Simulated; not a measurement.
**HfO₂: a line through an energy map**

Aim: follow the energy of HfO2 (Fm-3m, No. 225; 3 atoms in the cell) along one coordinate, normal strain along y, with the other held at normal strain along x = −2 %.

Computed with an electronic-structure code (DFT PBEsol, scalar-relativistic, plane waves, PAW, unless a step's input says otherwise).

11 further runs of the same task are left out: 11 set aside as unsound or not needed.

## Step 1: The system as given

Symmetry: Fm-3m, No. 225, cubic system. Conventional cell: a = 5.043 Å, b = 5.043 Å, c = 5.043 Å, α = 90.00°, β = 90.00°, γ = 90.00°. Hf (site symmetry m-3m) is surrounded by 8 O at 2.18 Å. O (site symmetry -43m) has 4 Hf at 2.18 Å as nearest neighbours.

Coordinates:

```
Hf O
1.0
     0.00000    2.52169    2.52169
     2.52169    0.00000    2.52169
     2.52169    2.52169    0.00000
Hf O
1 2
Direct
  0.00000 0.00000 0.00000
  0.25000 0.25000 0.25000
  0.75000 0.75000 0.75000
```

This cell was relaxed beforehand with the same method: volume 10.69 Å³/atom, gap on the mesh 3.69 eV.

## Step 2: The scan

The energy is mapped over two homogeneous strains (x along [1 0 0], y along [0 1 0], z along [0 0 1] of the conventional cell).

First coordinate, normal strain along x: 9 values from −4 to 4 %. Second coordinate, normal strain along y: 9 values from −4 to 4 %.

Nothing else is relaxed (symmetry fixes all fractional coordinates). Energies count from the relaxed crystal. Points are written as (first, second).

## Step 3: Point (−2 %, −2 %)

Input file input.yaml:

```yaml
crystal:
  lattice:
    - [0.0, 2.4712605848, 2.5216944743]
    - [2.4712605848, 0.0, 2.5216944743]
    - [2.4712605848, 2.4712605848, 0.0]
  atoms:
    - { symbol: Hf, position: [0.0, 0.0, 0.0] }
    - { symbol: O, position: [0.25, 0.25, 0.25] }
    - { symbol: O, position: [0.75, 0.75, 0.75] }
basis:
  ecutwfc: 520.0
kpoints:
  mp_grid: { grid: [8, 8, 8] }
hamiltonian:
  xc: pbesol
scf:
  occupations: { method: gaussian, width: 0.05 }
output:
  forces: true
  stress: true
  eigenvalues: true
```

Run with:

```
$ dft run input.yaml --threads 1 --pin off --max-ram 2048MiB --backend cpu --events-out ev --progress --plain --runs-dir out
```

Output, cut to the lines that bear on the results:

```text
Warning: RAYON_NUM_THREADS=1 ignored (pool sized by the plan → 1); use --threads N
[...]
Pseudopotentials: kind: paw
Pseudopotential: Hf, paw, valence charge 26, recommended cutoff 420 eV (normal), Hf.paw
Pseudopotential: O, paw, valence charge 6, recommended cutoff 420 eV (normal), O.paw
Functional definition: PBEsol
[...]
Crystal: 3 atoms, lattice volume = 30.801 Å³
Basis set: ecut = 520 eV, 869 PW (Γ), exchange–correlation on 54×54×54 points (8 copies of the dense FFT grid, shifted against one another)
Bands: 23, of which v1, the nominal top of the filled ones, is band 19 counted from 1 (18 counted from 0)
Symmetry: 16 space group operations
Space group: I4/mmm (ITA 139), of the structure as read, at distance tolerance 3.1e-5 Å
k-points: 59 of 512
[...]
SCF iter   1: F=—  HF=-16725.048398 eV  |F-HF|=—  |Δ(HF+E_count)|=         —  Δρ=1.69e-2  dr2=6.79e-2  ethr=1.77e-3  ⟨swp⟩=4.6  Hψ=5003  notcnv=0
[...]
SCF iter   6: F=-16725.030596 eV  HF=-16725.030596 eV  |F-HF|=5.96e-9  |Δ(HF+E_count)|=   1.04e-6  Δρ=6.86e-6  dr2=6.59e-9  ethr=2.63e-10  ⟨swp⟩=5.9  Hψ=6317  notcnv=0
[...]
SCF converged after 6 iterations
Free energy (F): -16725.030596 eV
[...]
E sigma→0 (E₀):  -16725.030596 eV
Fermi energy:    18.995543 eV
[...]
--- Forces (eV/Å), atoms counted from 1 ---
  atom   1  Hf    -0.00000000     0.00000000     0.00000000
  atom   2  O     -0.00000000     0.00000000    -0.00000000
  atom   3  O      0.00000000     0.00000000     0.00000000
[...]
--- Stress (GPa, compression-positive) ---
       15.034315       0.000000      -0.000000
        0.000000      15.034315       0.000000
       -0.000000      -0.000000       5.060065
  P = ⅓ Tr σ = 11.7096 GPa (117.096 kbar)
--- Band table (eV; the first three rows and the last of 59) ---
  k-point 0: bands = ["-43.6445", "-12.2279", "-12.2279", "-12.2175", "-2.0145", "1.1647", "6.4703", "6.4703", "6.4715", "6.5518", "6.5526", "6.5526", "6.7966", "11.2561", "11.2561", "11.2832", "16.2497", "16.5262", "16.5262", "20.8247", "21.0891", "23.1341", "28.1791"]
[...]
```

Run time: 1.2 s. Hardware: 1 thread of AMD EPYC 9R45 (Zen 5), shared host; peak memory 0.4 GiB.

That is 19.2 meV/atom from the zero.

## Step 4: Grid point (−2 %, −1 %)

input.yaml, as its differences from that of step 3:

```diff
@@ -2,5 +2,5 @@
   lattice:
-    - [0.0, 2.4712605848, 2.5216944743]
+    - [0.0, 2.4964775296, 2.5216944743]
     - [2.4712605848, 0.0, 2.5216944743]
-    - [2.4712605848, 2.4712605848, 0.0]
+    - [2.4712605848, 2.4964775296, 0.0]
   atoms:
@@ -21 +21,5 @@
   eigenvalues: true
+  write_density: true
+  write_potential: true
+  elf: true
+  volumetric_format: npy
```

Run with:

```
$ dft run input.yaml --threads 1 --pin off --max-ram 2048MiB --backend cpu --events-out ev --progress --plain --runs-dir out
```

Output, cut to the lines that bear on the results:

```text
Warning: RAYON_NUM_THREADS=1 ignored (pool sized by the plan → 1); use --threads N
[...]
Pseudopotentials: kind: paw
Pseudopotential: Hf, paw, valence charge 26, recommended cutoff 420 eV (normal), Hf.paw
Pseudopotential: O, paw, valence charge 6, recommended cutoff 420 eV (normal), O.paw
Functional definition: PBEsol
[...]
Crystal: 3 atoms, lattice volume = 31.115 Å³
Basis set: ecut = 520 eV, 869 PW (Γ), exchange–correlation on 54×54×54 points (8 copies of the dense FFT grid, shifted against one another)
Bands: 23, of which v1, the nominal top of the filled ones, is band 19 counted from 1 (18 counted from 0)
Symmetry: 8 space group operations
Space group: Fmmm (ITA 69), of the structure as read, at distance tolerance 3.1e-5 Å
k-points: 95 of 512
[...]
SCF iter   1: F=—  HF=-16725.071635 eV  |F-HF|=—  |Δ(HF+E_count)|=         —  Δρ=1.68e-2  dr2=6.87e-2  ethr=1.77e-3  ⟨swp⟩=4.6  Hψ=8080  notcnv=0
[...]
SCF iter   6: F=-16725.053710 eV  HF=-16725.053710 eV  |F-HF|=6.61e-9  |Δ(HF+E_count)|=   1.13e-6  Δρ=7.05e-6  dr2=6.47e-9  ethr=2.63e-10  ⟨swp⟩=9.1  Hψ=16726  notcnv=0
[...]
SCF converged after 6 iterations
Free energy (F): -16725.053710 eV
[...]
E sigma→0 (E₀):  -16725.053710 eV
Fermi energy:    18.797084 eV
[...]
--- Forces (eV/Å), atoms counted from 1 ---
  atom   1  Hf    -0.00000000     0.00000000    -0.00000000
  atom   2  O     -0.00000000     0.00000000    -0.00000000
  atom   3  O      0.00000000    -0.00000000     0.00000000
[...]
--- Stress (GPa, compression-positive) ---
       13.510950       0.000000      -0.000000
        0.000000       8.579698      -0.000000
       -0.000000      -0.000000       3.676386
  P = ⅓ Tr σ = 8.5890 GPa (85.890 kbar)
--- Band table (eV; the first three rows and the last of 95) ---
  k-point 0: bands = ["-43.9062", "-12.4860", "-12.4805", "-12.4750", "-2.1641", "0.9663", "6.2033", "6.2037", "6.2044", "6.2823", "6.2827", "6.2830", "6.5211", "11.1002", "11.1169", "11.1293", "16.0829", "16.2188", "16.3603", "20.6209", "20.8258", "22.8334", "27.8415"]
[...]
```

Wall time 2.1 s (1 thread of AMD EPYC 9R45 (Zen 5), shared host); peak memory 0.43 GiB.

The maps below are laid out on this run's own conventional cell (a, b, c = 4.943, 4.993, 5.043 Å).

Density in a lattice plane of the grid's cell (edges 4.94 and 5.04 Å, at 0.250 of the third edge), which holds O.

Ten even steps from ' ' (0.16 e/Å³) to '@' (7.15 e/Å³):
```
                                                
          ......                  ......        
        ::------::              ::------::      
      ..==##%%##==..          ..==##%%##==..    
      ::++%%@@%%++::          ::++%%@@%%++::    
      ..==##%%##==..          ..==##%%##==..    
        ::------::              ::------::      
          ......                  ......        
                                                
                                                
                                                
          ......                  ......        
        ::------::              ::------::      
      ..==##%%##==..          ..==##%%##==..    
      ::++%%@@%%++::          ::++%%@@%%++::    
      ..==##%%##==..          ..==##%%##==..    
        ::------::              ::------::      
          ......                  ......        
                                                
                                                
```
Columns run along the first of these edges and rows up along the second, over one cell in 24 and 20 even steps from the bottom left corner. Atoms in the plane (fractional): O at (0.25, 0.25), O at (0.75, 0.75), O at (0.25, 0.75), O at (0.75, 0.25).

ELF in the same plane.

Ten even steps from '0' (0.04) to '9' (0.81):
```
000123332100000123332100
002578887520002578887520
015899999851015899999851
027998689972027998689972
027996469972027996469972
027998689972027998689972
015899999851015899999851
002578887520002578887520
000123332100000123332100
000000000000000000000000
000123332100000123332100
002578887520002578887520
015899999851015899999851
027998689972027998689972
027996469972027996469972
027998689972027998689972
015899999851015899999851
002578887520002578887520
000123332100000123332100
000000000000000000000000
```
Columns run along the first of these edges and rows up along the second, over one cell in 24 and 20 even steps from the bottom left corner. Atoms in the plane (fractional): O at (0.25, 0.25), O at (0.75, 0.75), O at (0.25, 0.75), O at (0.75, 0.25).

Both are smooth fields of the valence electrons: close to the nuclei they are not physical.

Outside the cores ELF peaks at 0.84 in the shell around O, 0.6 Å from O.

On the map this point reads 11.5 meV/atom.

## Step 5: The run at (−2 %, 0 %)

input.yaml, as its differences from that of step 4:

```diff
@@ -2,5 +2,5 @@
   lattice:
-    - [0.0, 2.4964775296, 2.5216944743]
+    - [0.0, 2.5216944743, 2.5216944743]
     - [2.4712605848, 0.0, 2.5216944743]
-    - [2.4712605848, 2.4964775296, 0.0]
+    - [2.4712605848, 2.5216944743, 0.0]
   atoms:
@@ -21,5 +21 @@
   eigenvalues: true
-  write_density: true
-  write_potential: true
-  elf: true
-  volumetric_format: npy
```

Run with:

```
$ dft run input.yaml --threads 1 --pin off --max-ram 2048MiB --backend cpu --events-out ev --progress --plain --runs-dir out
```

Output, cut to the lines that bear on the results:

```text
Warning: RAYON_NUM_THREADS=1 ignored (pool sized by the plan → 1); use --threads N
[...]
Pseudopotentials: kind: paw
Pseudopotential: Hf, paw, valence charge 26, recommended cutoff 420 eV (normal), Hf.paw
Pseudopotential: O, paw, valence charge 6, recommended cutoff 420 eV (normal), O.paw
Functional definition: PBEsol
[...]
Crystal: 3 atoms, lattice volume = 31.429 Å³
Basis set: ecut = 520 eV, 869 PW (Γ), exchange–correlation on 54×54×54 points (8 copies of the dense FFT grid, shifted against one another)
Bands: 23, of which v1, the nominal top of the filled ones, is band 19 counted from 1 (18 counted from 0)
Symmetry: 16 space group operations
Space group: I4/mmm (ITA 139), of the structure as read, at distance tolerance 3.2e-5 Å
k-points: 59 of 512
[...]
SCF iter   1: F=—  HF=-16725.082433 eV  |F-HF|=—  |Δ(HF+E_count)|=         —  Δρ=1.68e-2  dr2=6.94e-2  ethr=1.77e-3  ⟨swp⟩=4.5  Hψ=5009  notcnv=0
[...]
SCF iter   6: F=-16725.064435 eV  HF=-16725.064435 eV  |F-HF|=6.16e-9  |Δ(HF+E_count)|=   1.23e-6  Δρ=6.95e-6  dr2=6.83e-9  ethr=2.63e-10  ⟨swp⟩=5.9  Hψ=6409  notcnv=0
[...]
SCF converged after 6 iterations
Free energy (F): -16725.064435 eV
[...]
E sigma→0 (E₀):  -16725.064435 eV
Fermi energy:    18.590661 eV
[...]
--- Forces (eV/Å), atoms counted from 1 ---
  atom   1  Hf     0.00000000    -0.00000000    -0.00000000
  atom   2  O     -0.00000000     0.00000000    -0.00000000
  atom   3  O      0.00000000     0.00000000     0.00000000
[...]
--- Stress (GPa, compression-positive) ---
       12.097293       0.000000       0.000000
        0.000000       2.400226       0.000000
        0.000000       0.000000       2.400226
  P = ⅓ Tr σ = 5.6326 GPa (56.326 kbar)
--- Band table (eV; the first three rows and the last of 59) ---
  k-point 0: bands = ["-44.1640", "-12.7403", "-12.7289", "-12.7289", "-2.3101", "0.7744", "5.9402", "5.9413", "5.9413", "6.0170", "6.0170", "6.0176", "6.2498", "10.9500", "10.9810", "10.9810", "15.9206", "15.9206", "16.1988", "20.3843", "20.5906", "22.5506", "27.5077"]
[...]
```

Wall time 1.2 s (1 thread of AMD EPYC 9R45 (Zen 5), shared host); peak memory 0.38 GiB.

Energy on the map's scale: 8.0 meV/atom.

## Step 6: The run at (−2 %, 1 %)

input.yaml, as its differences from that of step 5:

```diff
@@ -2,5 +2,5 @@
   lattice:
-    - [0.0, 2.5216944743, 2.5216944743]
+    - [0.0, 2.546911419, 2.5216944743]
     - [2.4712605848, 0.0, 2.5216944743]
-    - [2.4712605848, 2.5216944743, 0.0]
+    - [2.4712605848, 2.546911419, 0.0]
   atoms:
```

Run with:

```
$ dft run input.yaml --threads 1 --pin off --max-ram 2048MiB --backend cpu --events-out ev --progress --plain --runs-dir out
```

Output, cut to the lines that bear on the results:

```text
[...]
SCF converged after 6 iterations
Free energy (F): -16725.063293 eV
[...]
E sigma→0 (E₀):  -16725.063293 eV
Fermi energy:    18.374214 eV
[...]
--- Forces (eV/Å), atoms counted from 1 ---
  atom   1  Hf     0.00000000     0.00000000    -0.00000000
  atom   2  O      0.00000000     0.00000000     0.00000000
  atom   3  O     -0.00000000     0.00000000     0.00000000
[...]
--- Stress (GPa, compression-positive) ---
       10.789166       0.000000       0.000000
        0.000000      -3.520619       0.000000
        0.000000       0.000000       1.227376
  P = ⅓ Tr σ = 2.8320 GPa (28.320 kbar)
--- Band table (eV; the first three rows and the last of 95) ---
  k-point 0: bands = ["-44.4180", "-12.9910", "-12.9791", "-12.9732", "-2.4528", "0.5885", "5.6809", "5.6819", "5.6830", "5.7553", "5.7556", "5.7562", "5.9828", "10.8051", "10.8380", "10.8482", "15.6314", "15.7627", "16.0416", "20.1112", "20.3882", "22.2840", "27.1548"]
[...]
```

Run time: 1.7 s. Hardware: 1 thread of AMD EPYC 9R45 (Zen 5), shared host; peak memory 0.43 GiB.

Energy on the map's scale: 8.3 meV/atom.

(Part 1 of 2 ends here.)
